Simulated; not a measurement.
# ZrB2: stress in a strained cell, part 2 of 2

Aim: deform ZrB2 (equal xy, yz and zx engineering shear strains of +3 %) and compute stress, forces and field gradients with LAPW, PAW and all-electron datasets made for the crystal.

DFT PBE; a database cell (COD). «Crystal datasets» are all-electron PAW datasets made for this crystal. Earlier steps stand in the parts before.

## (5) Datasets made for this crystal

Contents of input.yaml:

```yaml
crystal:
  lattice:
    - [3.1649998255, 0.0474749974, 0.0474749974]
    - [-1.541385359, 2.7172327532, 0.0173770551]
    - [0.0528, 0.0528, 3.52]
  atoms:
    - { symbol: Zr, position: [0.0, 0.0, 0.0] }
    - { symbol: B, position: [0.3333333333, 0.6666666667, 0.5] }
    - { symbol: B, position: [0.6666666667, 0.3333333333, 0.5] }
kpoints:
  mp_grid: { grid: [12, 12, 9] }
scf:
  occupations: { method: fermi_dirac, width: 0.05 }
hamiltonian:
  xc: pbe
  pseudopotentials: { kind: all_electron, datasets: crystal }
output:
  forces: true
  stress: true
  eigenvalues: true
  efg: { contact_densities: true }
```

Started as:

```
> dft run input.yaml --threads 1 --pin off --max-ram 6144MiB --backend cpu --events-out ev --progress --plain --runs-dir out
```

Standard output:

```text
hamiltonian.pseudopotentials.datasets: crystal makes datasets for this crystal and solves the spheres of its atoms anew in each pass: cutoff 320.0 eV, the density's 1280.0 eV; for an error of 0.50 meV an atom under PBE, 1.5 meV for the cell; an energy difference from a run of another recipe may be off by several times the error for the cell, under r2SCAN by more, where some 0.1 meV an atom stays at smaller errors; B in spheres of 0.900 Å, 3 of its electrons in bands; Zr in spheres of 1.376 Å, 12 of its electrons in bands
Zr: output.efg is read without spin–orbit coupling, which moves field gradients at and beside such atoms by some per cent and up to a factor of two; PAW files take it under magnetization.noncollinear and magnetization.spin_orbit
Engine: dft
Pseudopotentials: kind: all_electron
Pseudopotential: Zr, paw, valence charge 12, recommended cutoff 320 eV (normal), Koelling and Harmon's equation, gaussian nucleus
Pseudopotential: B, paw, valence charge 3, recommended cutoff 320 eV (normal), Koelling and Harmon's equation, gaussian nucleus
Functional definition: PBE
  parameter kappa = 0.804
  parameter beta = 0.06672455060314922
  exchange = pbe_x(kappa = kappa, mu = beta*pi^2/3)
  correlation = pbe_c(beta = beta)
Crystal: 3 atoms, lattice volume = 30.516 Å³
Basis set: ecut = 320 eV, 401 PW (Γ), exchange–correlation on 40×40×48 points (8 copies of the dense FFT grid, shifted against one another)
Bands: 13, of which v1, the nominal top of the filled ones, is band 9 counted from 1 (8 counted from 0)
Symmetry: 2 space group operations
Space group: P-1 (ITA 2), of the structure as read, at distance tolerance 3.1e-5 Å
k-points: 650 of 1296
Non-local potential: Zr, projectors of the file, l = 0: 2, l = 1: 2, l = 2: 2
Non-local potential: B, projectors of the file, l = 0: 1, l = 1: 1
PAW form: soft (Blöchl's): semilocal exchange-correlation on the pseudo side does not see the compensation charge
PAW one-centre angular grid: Zr, 590 points (default); XC on its mesh's 1891 points in the sphere
PAW one-centre angular grid: B, 110 points (default); XC on its mesh's 1941 points in the sphere
Initial density: superposition of atomic densities (neutral atoms: chi_scale 0, normalization atom)
Initial wavefunctions: pseudopotential atomic-orbital guess
Functional: x = pbe(κ = 0.804, μ = 0.2195149727645171), c = pbe(β = 0.06672455060314922)
iter 1 solved again at ethr=2.03e-2 eV; its pass at ethr=1.00e-1 eV (dr2=3.65e0 eV) is discarded
SCF iter   1: F=—  HF=-99283.357985 eV  |F-HF|=—  |Δ(HF+E_count)|=         —  Δρ=8.19e-2  dr2=3.80e0  ethr=2.03e-2  ⟨swp⟩=2.0  Hψ=45557  notcnv=0
preconditioner: auto → none  [metal: Δε(μ)=0.012 eV  Ē_g=17.085 eV  σ=0.050 eV  W_gap=0.06  n_scr=8 (ndim 8)  ℏωp=26.9 eV  f_vac=0.000  D(μ)=0.22/eV (n_scr^D=0)  sad-step TF]
SCF iter   2: F=—  HF=-99282.752253 eV  |F-HF|=—  |Δ(HF+E_count)|=   6.06e-1  Δρ=4.44e-2  dr2=1.12e0  ethr=2.03e-2  ⟨swp⟩=2.6  Hψ=17352  notcnv=0  defer=22
SCF iter   3: F=—  HF=-99282.521096 eV  |F-HF|=—  |Δ(HF+E_count)|=   2.31e-1  Δρ=1.85e-2  dr2=1.98e-1  ethr=6.22e-3  ⟨swp⟩=3.9  Hψ=23640  notcnv=0  defer=31
iter 4 solved again at ethr=5.65e-6 eV; its pass at ethr=1.10e-3 eV (dr2=1.02e-3 eV) is discarded
SCF iter   4: F=—  HF=-99282.484412 eV  |F-HF|=—  |Δ(HF+E_count)|=   3.67e-2  Δρ=2.21e-3  dr2=1.02e-3  ethr=5.65e-6  ⟨swp⟩=3.0  Hψ=46540  notcnv=0  defer=8
SCF iter   5: F=—  HF=-99282.485278 eV  |F-HF|=—  |Δ(HF+E_count)|=   8.66e-4  Δρ=7.87e-4  dr2=1.14e-4  ethr=5.65e-6  ⟨swp⟩=3.0  Hψ=18424  notcnv=0  defer=4
SCF iter   6: F=—  HF=-99282.485404 eV  |F-HF|=—  |Δ(HF+E_count)|=   1.26e-4  Δρ=3.37e-4  dr2=4.20e-5  ethr=6.35e-7  ⟨swp⟩=3.0  Hψ=20818  notcnv=0  defer=4
SCF iter   7: F=—  HF=-99282.485365 eV  |F-HF|=—  |Δ(HF+E_count)|=   3.94e-5  Δρ=7.79e-5  dr2=1.36e-6  ethr=2.33e-7  ⟨swp⟩=3.0  Hψ=16867  notcnv=0  defer=1
SCF iter   8: F=—  HF=-99282.485365 eV  |F-HF|=—  |Δ(HF+E_count)|=   6.62e-7  Δρ=2.19e-5  dr2=1.50e-7  ethr=7.53e-9  ⟨swp⟩=3.0  Hψ=15631  notcnv=0  defer=1
SCF iter   9: F=-99282.485365 eV  HF=-99282.485365 eV  |F-HF|=1.60e-9  |Δ(HF+E_count)|=   1.90e-8  Δρ=2.04e-6  dr2=1.25e-9  ethr=8.33e-10  ⟨swp⟩=3.0  Hψ=16629  notcnv=0  defer=1
SCF 1 converged in 9 iterations: F = -99282.485368 eV  dr2 = 1.25e-9
  Residual-converged pass: ⟨swp⟩=3.3  Hψ=17071  notcnv=0  max |occ|·‖R‖ = 6.5e-6 eV (tolerance 6.5e-6 eV)  dr2=1.46e-9  dr2_onsite=2.38e-9  max |Δocc| = 7.5e-9
SCF converged after 9 iterations
Free energy (F): -99282.485368 eV
Harris-Foulkes:  -99282.485368 eV  (|F-HF|=1.60e-9)
Internal energy: -99282.483610 eV  (E = F + TS)
E sigma→0 (E₀):  -99282.484489 eV
Entropy (-TS):   -0.001758 eV (-0.586 meV/atom)
Past the cutoff: the bands carry plane waves up to 1.75 times it, of which those up to 1.5 times it add -0.000464 eV an atom, each by itself; the spheres take 0.000178 eV an atom off the energy for waves past 1.75 times it
By the cutoff:   a pressure is off by up to 0.007 GPa (1.2 times the spheres' own share and the shells' term, over an atom's volume, and 0.004 GPa: a bound that held against runs at twice the plane waves)
Past the cutoffs: a stress includes 0.0018 GPa for waves and charges beyond them, in addition to the slope of what the spheres take
In the spheres:  the bands' charges fall short by 4.4e-7 e at most (sound up to 1e-3)
Fermi energy:    17.453975 eV
--- Per-component energies (eV) ---
  The terms above E_closure are by the made datasets' own strengths, without shells solved beside the bands.
--- Forces (eV/Å), atoms counted from 1 ---
  atom   1  Zr     0.00000000     0.00000000     0.00000000
  atom   2  B      0.05698105     0.01037308    -0.01532931
  atom   3  B     -0.05698105    -0.01037308     0.01532931
  max |Σ_I F_I| component: 0.00e0 eV/Å
--- Stress (GPa, compression-positive) ---
        2.619560      -7.620380      -7.485483
       -7.620380       2.586542      -7.461459
       -7.485483      -7.461459       4.384271
  P = ⅓ Tr σ = 3.1968 GPa (31.968 kbar)
--- PAW observables at the nuclei: V_zz in 10²¹ V/m², potentials from the cell's mean, atoms counted from 1 ---
  atom   1  Zr V_zz =    +6.813577   η = 0.0630   by run symmetry: allowed
            electrostatic potential = -5930.310474 V   contact ρ = 490582.402080 e/Å³
  atom   2  B  V_zz =    +0.232006   η = 0.4938   by run symmetry: allowed
            electrostatic potential = -332.960740 V   contact ρ = 486.147975 e/Å³
  atom   3  B  V_zz =    +0.232006   η = 0.4938   by run symmetry: allowed
            electrostatic potential = -332.960740 V   contact ρ = 486.147975 e/Å³
--- Band table (eV; the first three rows and the last of 650) ---
  k-point 0: bands = ["-31.1830", "-9.3781", "-8.8470", "-8.7871", "4.6530", "14.5831", "14.8027", "14.9362", "15.0968", "20.5997", "20.7782"]
  k-point 1: bands = ["-31.1806", "-9.4241", "-8.8440", "-8.7840", "4.8382", "13.7572", "14.7162", "15.0105", "16.1125", "19.8273", "20.0212"]
  k-point 2: bands = ["-31.1746", "-9.5383", "-8.8362", "-8.7762", "5.3482", "12.5280", "15.0663", "15.3483", "17.2282", "18.8031", "18.9928"]
  k-point 649: bands = ["-31.0366", "-9.7193", "-9.4827", "-9.0452", "7.5858", "10.2933", "12.5655", "13.3368", "15.5327", "20.4711", "22.0457"]
```

It took 47 s on 1 thread of Intel Xeon Platinum 8488C (Sapphire Rapids), shared host; peak memory 1.1 GiB.

Result: pressure 3.20 GPa; no gap; largest force 0.060 eV/Å; Vzz Zr1 6.81 (η = 0.06), B2 0.23 (η = 0.49) (10²¹ V/m²).

## (6) Stress and forces compared

Stress (GPa, compression positive):

```tsv
method	xx	yy	zz	yz	xz	xy
LAPW	2.62	2.59	4.38	-7.46	-7.49	-7.62
PAW	2.61	2.57	4.30	-7.45	-7.48	-7.62
crystal datasets	2.62	2.59	4.38	-7.46	-7.49	-7.62
```

Forces (eV/Å):

```tsv
atom	LAPW x	LAPW y	LAPW z	PAW x	PAW y	PAW z	crystal datasets x	crystal datasets y	crystal datasets z
Zr1	0.000	0.000	0.000	0.000	0.000	0.000	0.000	0.000	0.000
B2	0.057	0.010	-0.015	0.056	0.010	-0.015	0.057	0.010	-0.015
B3	-0.057	-0.010	0.015	-0.056	-0.010	0.015	-0.057	-0.010	0.015
```

```
          method  pressure (GPa)  largest force (eV/Å)  Vzz Zr1 (10²¹ V/m²)  Vzz B2 (10²¹ V/m²)  SCF cycles, all passes
            LAPW            3.20                 0.060                    –                   –                       8
             PAW            3.16                 0.059                 6.83                0.23                       6
crystal datasets            3.20                 0.060                 6.81                0.23                       9
```

## (7) Outcome

This closing draws on all 2 parts.

| quantity | value |
| --- | --- |
| pressure | LAPW 3.20, PAW 3.16, crystal datasets 3.20 GPa |
| largest shear or deviatoric stress (LAPW) | 7.62 GPa |

**Reading.** The largest part of the stress beyond the pressure is 7.62 GPa in size; the atoms are carried along and not relaxed. No run of the undeformed cell stands beside it, so the pressure holds what the given cell had before the change. PAW: stress within 0.08 GPa of LAPW, forces within 1 meV/Å. Crystal datasets: stress within 0.01 GPa of LAPW, forces within 1 meV/Å.
